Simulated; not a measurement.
# Bi: energies, forces and stress near the listed structure

Aim: see how energy, forces, stress and gap of Bi answer to swapped elements, distortions that keep the symmetry, other functionals. Nothing is relaxed unless a step says so.

Method: DFT PBE, scalar-relativistic, plane waves, PAW.

## (1) Starting point

It takes space group I4/mmm (No. 139, tetragonal). Conventional cell: a = 8.515 Å, b = 8.515 Å, c = 2.861 Å, α = 90.00°, β = 90.00°, γ = 90.00°. Bi (site symmetry 4/mmm) is surrounded by 2 Bi at 2.86 Å.

Coordinates:

```
Bi
1.0
    -4.25748    4.25748    1.43056
     4.25748   -4.25748    1.43056
     4.25748    4.25748   -1.43056
Bi
1
Direct
  0.00000 0.00000 0.00000
```

The structure comes from the Materials Project (structure only).

## (2) Substitution of an element, cell strained: Bi → As, first probe

What differs from the listed cell: As takes all sites of Bi, and lengths are scaled by 0.882 as a first guess of the size; strain xx, yy, zz, yz, xz, xy = -3.1, -3.1, -4.6, +0.0, +0.0, +0.0 %.

File input.yaml:

```yaml
crystal:
  lattice:
    - [-3.6416397026, 3.6416397026, 1.2046981076]
    - [3.6416397026, -3.6416397026, 1.2046981076]
    - [3.6416397026, 3.6416397026, -1.2046981076]
  atoms:
    - { symbol: As, position: [0.0, 0.0, 0.0] }
basis:
  ecutwfc: 420
kpoints:
  mp_grid: { grid: [8, 8, 8] }
hamiltonian:
  xc: pbe
scf:
  occupations: { method: gaussian, width: 0.1 }
output:
  forces: true
  stress: true
  eigenvalues: true
```

Started as:

```
dft run input.yaml --threads 1 --pin off --max-ram 1331MiB --backend cpu --events-out ev --progress --plain --runs-dir out
```

What it wrote, shortened:

```text
[...]
SCF converged after 6 iterations
Free energy (F): -4855.104097 eV
[...]
E sigma→0 (E₀):  -4855.099599 eV
Entropy (-TS):   -0.008997 eV (-8.997 meV/atom)
Fermi energy:    -0.455986 eV
[...]
--- Forces (eV/Å), atoms counted from 1 ---
  atom   1  As     0.00000000     0.00000000     0.00000000
[...]
--- Stress (GPa, compression-positive) ---
       -0.387914       0.000000       0.000000
        0.000000      -0.387914      -0.000000
       -0.000000      -0.000000      -3.466835
  P = ⅓ Tr σ = -1.4142 GPa (-14.142 kbar)
--- Band table (eV; the first three rows and the last of 59) ---
  k-point 0: bands = ["-35.8408", "-35.6415", "-35.6414", "-35.6235", "-35.6235", "-12.3109", "-1.9125", "-1.9125", "3.2484", "5.5081", "8.7790", "10.0296"]
[...]
```

It took 1.5 s on 1 thread of an x86-64 CPU, shared host; peak memory 0.45 GiB.

## (3) One element swapped, cell strained: Bi → As

input.yaml: that of step 2 with these lines changed.

```diff
@@ -10,3 +10,3 @@
 kpoints:
-  mp_grid: { grid: [8, 8, 8] }
+  mp_grid: { grid: [18, 18, 18] }
 hamiltonian:
```

Started as:

```
dft run input.yaml --threads 1 --pin off --max-ram 1331MiB --backend cpu --events-out ev --progress --plain --runs-dir out
```

What it wrote, shortened:

```text
Warning: RAYON_NUM_THREADS=1 ignored (pool sized by the plan → 1); use --threads N
[...]
Pseudopotentials: kind: paw
Pseudopotential: As, paw, valence charge 15, recommended cutoff 420 eV (normal), As.paw
Functional definition: PBE
[...]
Crystal: 1 atoms, lattice volume = 63.905 Å³
Basis set: ecut = 420 eV, 1253 PW (Γ), FFT grids on a1+a2, a2, a3, exchange–correlation on 36×72×72 points (8 copies of the dense FFT grid, shifted against one another)
Bands: 12, of which v1, the nominal top of the filled ones, is band 8 counted from 1 (7 counted from 0)
Symmetry: 16 space group operations
Space group: I4/mmm (ITA 139), of the structure as read, at distance tolerance 4.0e-5 Å
k-points: 480 of 5832
[...]
SCF iter   1: F=—  HF=-4855.044105 eV  |F-HF|=—  |Δ(HF+E_count)|=         —  Δρ=1.65e-3  dr2=3.40e-3  ethr=1.77e-3  ⟨swp⟩=5.2  Hψ=34582  notcnv=0
[...]
SCF iter   6: F=-4855.044033 eV  HF=-4855.044033 eV  |F-HF|=1.11e-10  |Δ(HF+E_count)|=   2.27e-8  Δρ=8.16e-7  dr2=5.91e-10  ethr=1.26e-10  ⟨swp⟩=3.7  Hψ=21036  notcnv=0
[...]
SCF converged after 6 iterations
Free energy (F): -4855.044033 eV
[...]
E sigma→0 (E₀):  -4855.042407 eV
Entropy (-TS):   -0.003252 eV (-3.252 meV/atom)
Fermi energy:    -0.249204 eV
[...]
--- Forces (eV/Å), atoms counted from 1 ---
  atom   1  As     0.00000000     0.00000000    -0.00000000
[...]
--- Stress (GPa, compression-positive) ---
       -0.222260       0.000000       0.000000
        0.000000      -0.222260       0.000000
        0.000000       0.000000      -2.547854
  P = ⅓ Tr σ = -0.9975 GPa (-9.975 kbar)
--- Band table (eV; the first three rows and the last of 480) ---
  k-point 0: bands = ["-35.7618", "-35.5785", "-35.5785", "-35.5490", "-35.5490", "-12.2591", "-1.8814", "-1.8814", "3.2540", "5.5185", "8.7898", "10.0304"]
[...]
```

Run time: 9.8 s. Hardware: 1 thread of an x86-64 CPU, shared host; peak memory 0.69 GiB.

## (4) Functional and cell changed: PBEsol

Against the listed cell: strain xx, yy, zz, yz, xz, xy = +0.4, +0.4, +0.4, +0.0, +0.0, +0.0 %.

File input.yaml:

```yaml
crystal:
  lattice:
    - [-4.2762574956, 4.2762574956, 1.4368727872]
    - [4.2762574956, -4.2762574956, 1.4368727872]
    - [4.2762574956, 4.2762574956, -1.4368727872]
  atoms:
    - { symbol: Bi, position: [0.0, 0.0, 0.0] }
basis:
  ecutwfc: 420
kpoints:
  mp_grid: { grid: [16, 16, 16] }
hamiltonian:
  xc: pbesol
scf:
  occupations: { method: gaussian, width: 0.1 }
output:
  forces: true
  stress: true
  eigenvalues: true
  populations: true
```

Started as:

```
dft run input.yaml --threads 1 --pin off --max-ram 1331MiB --backend cpu --events-out ev --progress --plain --runs-dir out
```

What it wrote, shortened:

```text
Warning: RAYON_NUM_THREADS=1 ignored (pool sized by the plan → 1); use --threads N
[...]
Pseudopotentials: kind: paw
Pseudopotential: Bi, paw, valence charge 15, recommended cutoff 420 eV (normal), Bi.paw
Functional definition: PBEsol
[...]
Crystal: 1 atoms, lattice volume = 105.101 Å³
Basis set: ecut = 420 eV, 2041 PW (Γ), FFT grids on a1+a2, a2, a3, exchange–correlation on 40×90×90 points (8 copies of the dense FFT grid, shifted against one another)
Bands: 12, of which v1, the nominal top of the filled ones, is band 8 counted from 1 (7 counted from 0)
Symmetry: 16 space group operations
Space group: I4/mmm (ITA 139), of the structure as read, at distance tolerance 4.7e-5 Å
k-points: 349 of 4096
[...]
SCF iter   1: F=—  HF=-12240.691183 eV  |F-HF|=—  |Δ(HF+E_count)|=         —  Δρ=1.50e-3  dr2=5.77e-3  ethr=1.77e-3  ⟨swp⟩=6.0  Hψ=27852  notcnv=0
[...]
SCF iter   6: F=-12240.690301 eV  HF=-12240.690301 eV  |F-HF|=4.17e-9  |Δ(HF+E_count)|=   8.18e-8  Δρ=4.73e-6  dr2=3.58e-8  ethr=6.67e-10  ⟨swp⟩=8.8  Hψ=22819  notcnv=0
[...]
SCF converged after 6 iterations
Free energy (F): -12240.690301 eV
[...]
E sigma→0 (E₀):  -12240.685373 eV
Entropy (-TS):   -0.009857 eV (-9.857 meV/atom)
Fermi energy:    -0.066502 eV
[...]
--- Forces (eV/Å), atoms counted from 1 ---
  atom   1  Bi    -0.00000000     0.00000000    -0.00000000
[...]
--- Stress (GPa, compression-positive) ---
       -0.100602       0.000000      -0.000000
        0.000000      -0.100602      -0.000000
       -0.000000      -0.000000      -0.299386
  P = ⅓ Tr σ = -0.1669 GPa (-1.669 kbar)
--- Band table (eV; the first three rows and the last of 349) ---
  k-point 0: bands = ["-22.9121", "-22.4107", "-22.4106", "-22.2493", "-22.2493", "-11.6450", "-1.3077", "-1.3077", "2.8957", "4.6818", "7.2426", "7.9518"]
[...]
--- Löwdin populations: 1 site ---
  site symbol       q [e]
     0     Bi     14.9613
  spilling = 0.002579 (of n_electrons = 15.000000)
```

Wall time 14 s (1 thread of an x86-64 CPU, shared host); peak memory 0.75 GiB.

By site:

```tsv
atom	Löwdin electrons
Bi1	14.96
```

## (5) Another functional, on a distorted cell: LDA

What differs from the listed cell: strain xx, yy, zz, yz, xz, xy = +0.1, +0.1, +0.1, +0.0, +0.0, +0.0 %.

File input.yaml:

```yaml
crystal:
  lattice:
    - [-4.2632296007, 4.2632296007, 1.4324952614]
    - [4.2632296007, -4.2632296007, 1.4324952614]
    - [4.2632296007, 4.2632296007, -1.4324952614]
  atoms:
    - { symbol: Bi, position: [0.0, 0.0, 0.0] }
basis:
  ecutwfc: 420
kpoints:
  mp_grid: { grid: [16, 16, 16] }
hamiltonian:
  xc: lda
scf:
  occupations: { method: gaussian, width: 0.1 }
output:
  forces: true
  stress: true
  eigenvalues: true
  populations: true
```

Started as:

```
dft run input.yaml --threads 1 --pin off --max-ram 1331MiB --backend cpu --events-out ev --progress --plain --runs-dir out
```

What it wrote, shortened:

```text
Warning: RAYON_NUM_THREADS=1 ignored (pool sized by the plan → 1); use --threads N
[...]
Pseudopotentials: kind: paw
Pseudopotential: Bi, paw, valence charge 15, recommended cutoff 420 eV (normal), Bi.paw
Functional definition: SPW92
[...]
Crystal: 1 atoms, lattice volume = 104.143 Å³
Basis set: ecut = 420 eV, 2041 PW (Γ), FFT grids on a1+a2, a2, a3
Bands: 12, of which v1, the nominal top of the filled ones, is band 8 counted from 1 (7 counted from 0)
Symmetry: 16 space group operations
Space group: I4/mmm (ITA 139), of the structure as read, at distance tolerance 4.7e-5 Å
k-points: 349 of 4096
[...]
SCF iter   1: F=—  HF=-12084.442669 eV  |F-HF|=—  |Δ(HF+E_count)|=         —  Δρ=2.28e-3  dr2=8.29e-3  ethr=1.77e-3  ⟨swp⟩=5.9  Hψ=27661  notcnv=0
[...]
SCF iter   6: F=-12084.441938 eV  HF=-12084.441938 eV  |F-HF|=8.04e-9  |Δ(HF+E_count)|=   1.14e-7  Δρ=3.24e-6  dr2=1.96e-8  ethr=6.67e-10  ⟨swp⟩=8.5  Hψ=23342  notcnv=0
[...]
SCF converged after 6 iterations
Free energy (F): -12084.441938 eV
[...]
E sigma→0 (E₀):  -12084.437001 eV
Entropy (-TS):   -0.009875 eV (-9.875 meV/atom)
Fermi energy:    -0.214767 eV
[...]
--- Forces (eV/Å), atoms counted from 1 ---
  atom   1  Bi     0.00000000     0.00000000     0.00000000
[...]
--- Stress (GPa, compression-positive) ---
       -0.190531       0.000000       0.000000
        0.000000      -0.190531      -0.000000
       -0.000000       0.000000      -0.802694
  P = ⅓ Tr σ = -0.3946 GPa (-3.946 kbar)
--- Band table (eV; the first three rows and the last of 349) ---
  k-point 0: bands = ["-23.0516", "-22.5220", "-22.5220", "-22.3641", "-22.3641", "-11.8754", "-1.4665", "-1.4665", "2.5826", "4.4146", "7.0989", "7.6660"]
[...]
--- Löwdin populations: 1 site ---
  site symbol       q [e]
     0     Bi     14.9621
  spilling = 0.002527 (of n_electrons = 15.000000)
```

It took 14 s on 1 thread of an x86-64 CPU, shared host; peak memory 0.73 GiB.

Site by site:

```tsv
atom	Löwdin electrons
Bi1	14.96
```

## (6) A distortion that keeps the symmetry

What differs from the listed cell: strain xx, yy, zz, yz, xz, xy = -4.1, -4.1, +1.9, +0.0, +0.0, +0.0 %.

File input.yaml:

```yaml
crystal:
  lattice:
    - [-4.0845005063, 4.0845005063, 1.4582740247]
    - [4.0845005063, -4.0845005063, 1.4582740247]
    - [4.0845005063, 4.0845005063, -1.4582740247]
  atoms:
    - { symbol: Bi, position: [0.0, 0.0, 0.0] }
basis:
  ecutwfc: 420
kpoints:
  mp_grid: { grid: [16, 16, 16] }
hamiltonian:
  xc: pbe
scf:
  occupations: { method: gaussian, width: 0.1 }
output:
  forces: true
  stress: true
  eigenvalues: true
```

Started as:

```
dft run input.yaml --threads 1 --pin off --max-ram 1331MiB --backend cpu --events-out ev --progress --plain --runs-dir out
```

What it wrote, shortened:

```text
Warning: RAYON_NUM_THREADS=1 ignored (pool sized by the plan → 1); use --threads N
[...]
Pseudopotentials: kind: paw
Pseudopotential: Bi, paw, valence charge 15, recommended cutoff 420 eV (normal), Bi.paw
Functional definition: PBE
[...]
Crystal: 1 atoms, lattice volume = 97.314 Å³
Basis set: ecut = 420 eV, 1881 PW (Γ), FFT grids on a1+a2, a2, a3, exchange–correlation on 40×80×80 points (8 copies of the dense FFT grid, shifted against one another)
Bands: 12, of which v1, the nominal top of the filled ones, is band 8 counted from 1 (7 counted from 0)
Symmetry: 16 space group operations
Space group: I4/mmm (ITA 139), of the structure as read, at distance tolerance 4.6e-5 Å
k-points: 349 of 4096
[...]
SCF iter   1: F=—  HF=-12395.445384 eV  |F-HF|=—  |Δ(HF+E_count)|=         —  Δρ=1.12e-3  dr2=3.23e-3  ethr=1.77e-3  ⟨swp⟩=5.9  Hψ=27432  notcnv=0
[...]
SCF iter   6: F=-12395.444764 eV  HF=-12395.444764 eV  |F-HF|=1.22e-9  |Δ(HF+E_count)|=   5.15e-8  Δρ=9.93e-7  dr2=1.17e-9  ethr=1.58e-10  ⟨swp⟩=5.1  Hψ=20234  notcnv=0
[...]
SCF converged after 6 iterations
Free energy (F): -12395.444764 eV
[...]
E sigma→0 (E₀):  -12395.442140 eV
Entropy (-TS):   -0.005248 eV (-5.248 meV/atom)
Fermi energy:    0.437337 eV
[...]
--- Forces (eV/Å), atoms counted from 1 ---
  atom   1  Bi    -0.00000000     0.00000000     0.00000000
[...]
--- Stress (GPa, compression-positive) ---
       -0.133811       0.000000       0.000000
        0.000000      -0.133811       0.000000
       -0.000000      -0.000000       0.053266
  P = ⅓ Tr σ = -0.0715 GPa (-0.715 kbar)
--- Band table (eV; the first three rows and the last of 349) ---
  k-point 0: bands = ["-22.3774", "-21.9821", "-21.9820", "-21.8139", "-21.8139", "-11.0105", "-0.6795", "-0.6795", "3.2812", "5.1771", "8.1194", "8.7206"]
[...]
```

It took 9.2 s on 1 thread of an x86-64 CPU, shared host; peak memory 0.72 GiB.

## (7) Substitution of an element, cell strained: Bi → Sb, first probe

What differs from the listed cell: Sb takes all sites of Bi, and lengths are scaled by 0.964 as a first guess of the size; strain xx, yy, zz, yz, xz, xy = +4.1, +4.1, -1.9, +0.0, +0.0, +0.0 %.

File input.yaml:

```yaml
crystal:
  lattice:
    - [-4.2706984323, 4.2706984323, 1.3523028119]
    - [4.2706984323, -4.2706984323, 1.3523028119]
    - [4.2706984323, 4.2706984323, -1.3523028119]
  atoms:
    - { symbol: Sb, position: [0.0, 0.0, 0.0] }
basis:
  ecutwfc: 420
kpoints:
  mp_grid: { grid: [8, 8, 8] }
hamiltonian:
  xc: pbe
scf:
  occupations: { method: gaussian, width: 0.1 }
output:
  forces: true
  stress: true
  eigenvalues: true
```

Started as:

```
dft run input.yaml --threads 1 --pin off --max-ram 1331MiB --backend cpu --events-out ev --progress --plain --runs-dir out
```

What it wrote, shortened:

```text
[...]
SCF converged after 6 iterations
Free energy (F): -6483.409208 eV
[...]
E sigma→0 (E₀):  -6483.402753 eV
Entropy (-TS):   -0.012910 eV (-12.910 meV/atom)
Fermi energy:    -0.788072 eV
[...]
--- Forces (eV/Å), atoms counted from 1 ---
  atom   1  Sb     0.00000000    -0.00000000    -0.00000000
[...]
--- Stress (GPa, compression-positive) ---
       -0.172127       0.000000       0.000000
        0.000000      -0.172127       0.000000
       -0.000000      -0.000000       1.424063
  P = ⅓ Tr σ = 0.3599 GPa (3.599 kbar)
--- Band table (eV; the first three rows and the last of 59) ---
  k-point 0: bands = ["-29.5380", "-29.1634", "-29.1633", "-29.0886", "-29.0886", "-10.9198", "-2.0919", "-2.0919", "2.6078", "4.2406", "6.5063", "7.5712"]
[...]
```

It took 2 s on 1 thread of an x86-64 CPU, shared host; peak memory 0.48 GiB.

## (8) One element swapped, cell strained: Bi → Sb

input.yaml: that of step 7 with these lines changed.

```diff
@@ -10,3 +10,3 @@
 kpoints:
-  mp_grid: { grid: [8, 8, 8] }
+  mp_grid: { grid: [16, 16, 16] }
 hamiltonian:
@@ -19 +19,2 @@
   eigenvalues: true
+  populations: true
```

Started as:

```
dft run input.yaml --threads 1 --pin off --max-ram 1331MiB --backend cpu --events-out ev --progress --plain --runs-dir out
```

What it wrote, shortened:

```text
Warning: RAYON_NUM_THREADS=1 ignored (pool sized by the plan → 1); use --threads N
[...]
Pseudopotentials: kind: paw
Pseudopotential: Sb, paw, valence charge 15, recommended cutoff 420 eV (normal), Sb.paw
Functional definition: PBE
[...]
Crystal: 1 atoms, lattice volume = 98.658 Å³
Basis set: ecut = 420 eV, 1945 PW (Γ), FFT grids on a1+a2, a2, a3, exchange–correlation on 40×90×90 points (8 copies of the dense FFT grid, shifted against one another)
Bands: 12, of which v1, the nominal top of the filled ones, is band 8 counted from 1 (7 counted from 0)
Symmetry: 16 space group operations
Space group: I4/mmm (ITA 139), of the structure as read, at distance tolerance 4.6e-5 Å
k-points: 349 of 4096
[...]
SCF iter   1: F=—  HF=-6483.366292 eV  |F-HF|=—  |Δ(HF+E_count)|=         —  Δρ=4.20e-3  dr2=4.28e-2  ethr=1.77e-3  ⟨swp⟩=6.1  Hψ=29314  notcnv=0
[...]
SCF iter   7: F=-6483.349555 eV  HF=-6483.349555 eV  |F-HF|=1.37e-8  |Δ(HF+E_count)|=   2.12e-9  Δρ=3.14e-6  dr2=1.83e-8  ethr=6.67e-10  ⟨swp⟩=8.1  Hψ=20334  notcnv=0
[...]
SCF converged after 7 iterations
Free energy (F): -6483.349555 eV
[...]
E sigma→0 (E₀):  -6483.344652 eV
Entropy (-TS):   -0.009805 eV (-9.805 meV/atom)
Fermi energy:    -0.341664 eV
[...]
--- Forces (eV/Å), atoms counted from 1 ---
  atom   1  Sb     0.00000000     0.00000000     0.00000000
[...]
--- Stress (GPa, compression-positive) ---
       -0.074332       0.000000      -0.000000
        0.000000      -0.074332       0.000000
        0.000000       0.000000      -0.215298
  P = ⅓ Tr σ = -0.1213 GPa (-1.213 kbar)
--- Band table (eV; the first three rows and the last of 349) ---
  k-point 0: bands = ["-29.6992", "-29.2646", "-29.2646", "-29.2311", "-29.2311", "-11.0163", "-2.1441", "-2.1441", "2.6100", "4.2467", "6.4913", "7.5767"]
[...]
--- Löwdin populations: 1 site ---
  site symbol       q [e]
     0     Sb     14.9580
  spilling = 0.002801 (of n_electrons = 15.000000)
```

Wall time 15 s (1 thread of an x86-64 CPU, shared host); peak memory 0.72 GiB.

Per atom:

```tsv
atom	Löwdin electrons
Sb1	14.96
```

## (9) Functional and cell changed: LDA

What differs from the listed cell: strain xx, yy, zz, yz, xz, xy = -2.5, -2.5, -4.0, +0.0, +0.0, +0.0 %.

File input.yaml:

```yaml
crystal:
  lattice:
    - [-4.1520241709, 4.1520241709, 1.3736704697]
    - [4.1520241709, -4.1520241709, 1.3736704697]
    - [4.1520241709, 4.1520241709, -1.3736704697]
  atoms:
    - { symbol: Bi, position: [0.0, 0.0, 0.0] }
basis:
  ecutwfc: 420
kpoints:
  mp_grid: { grid: [16, 16, 16] }
hamiltonian:
  xc: lda
scf:
  occupations: { method: gaussian, width: 0.1 }
output:
  forces: true
  stress: true
  eigenvalues: true
```

Started as:

```
dft run input.yaml --threads 1 --pin off --max-ram 1331MiB --backend cpu --events-out ev --progress --plain --runs-dir out
```

What it wrote, shortened:

```text
Warning: RAYON_NUM_THREADS=1 ignored (pool sized by the plan → 1); use --threads N
[...]
Pseudopotentials: kind: paw
Pseudopotential: Bi, paw, valence charge 15, recommended cutoff 420 eV (normal), Bi.paw
Functional definition: SPW92
[...]
Crystal: 1 atoms, lattice volume = 94.724 Å³
Basis set: ecut = 420 eV, 1825 PW (Γ), FFT grids on a1+a2, a2, a3
Bands: 12, of which v1, the nominal top of the filled ones, is band 8 counted from 1 (7 counted from 0)
Symmetry: 16 space group operations
Space group: I4/mmm (ITA 139), of the structure as read, at distance tolerance 4.6e-5 Å
k-points: 349 of 4096
[...]
SCF iter   1: F=—  HF=-12084.439859 eV  |F-HF|=—  |Δ(HF+E_count)|=         —  Δρ=4.01e-3  dr2=3.20e-2  ethr=1.77e-3  ⟨swp⟩=6.0  Hψ=27793  notcnv=0
[...]
SCF iter   6: F=-12084.431339 eV  HF=-12084.431339 eV  |F-HF|=4.70e-9  |Δ(HF+E_count)|=   5.14e-8  Δρ=3.05e-6  dr2=1.21e-8  ethr=6.67e-10  ⟨swp⟩=8.8  Hψ=23335  notcnv=0
[...]
SCF converged after 6 iterations
Free energy (F): -12084.431339 eV
[...]
E sigma→0 (E₀):  -12084.426459 eV
Entropy (-TS):   -0.009761 eV (-9.761 meV/atom)
Fermi energy:    0.483155 eV
[...]
--- Forces (eV/Å), atoms counted from 1 ---
  atom   1  Bi     0.00000000    -0.00000000    -0.00000000
[...]
--- Stress (GPa, compression-positive) ---
       -0.202167       0.000000       0.000000
        0.000000      -0.202167      -0.000000
        0.000000      -0.000000       2.512040
  P = ⅓ Tr σ = 0.7026 GPa (7.026 kbar)
--- Band table (eV; the first three rows and the last of 349) ---
  k-point 0: bands = ["-22.9753", "-22.1166", "-22.1166", "-21.9591", "-21.9591", "-11.8253", "-1.2422", "-1.2422", "2.9655", "4.8316", "7.6843", "8.2663"]
[...]
```

It took 9.8 s on 1 thread of an x86-64 CPU, shared host; peak memory 0.71 GiB.

## (10) All points side by side

| step | case | energy (meV/atom) | pressure (GPa) | largest force (eV/Å) | gap on the mesh (eV) |
| --- | --- | --- | --- | --- | --- |
| 3 | one element swapped, cell strained: Bi → As | n/a | -1.0 | 0.00 | 0.00 |
| 4 | functional and cell changed: PBEsol | n/a | -0.2 | 0.00 | 0.00 |
| 5 | another functional, on a distorted cell: LDA | n/a | -0.4 | 0.00 | 0.00 |
| 6 | a distortion that keeps the symmetry | +0.0 | -0.1 | 0.00 | 0.00 |
| 8 | one element swapped, cell strained: Bi → Sb | n/a | -0.1 | 0.00 | 0.00 |
| 9 | functional and cell changed: LDA | n/a | 0.7 | 0.00 | 0.00 |

Energies are counted from step 6, with the smearing taken to zero. Other atoms or functionals have another zero of energy (n/a). A gap of 0.00 means none on the mesh at this level.

In words: Spin-orbit coupling is left out for Bi, Sb.
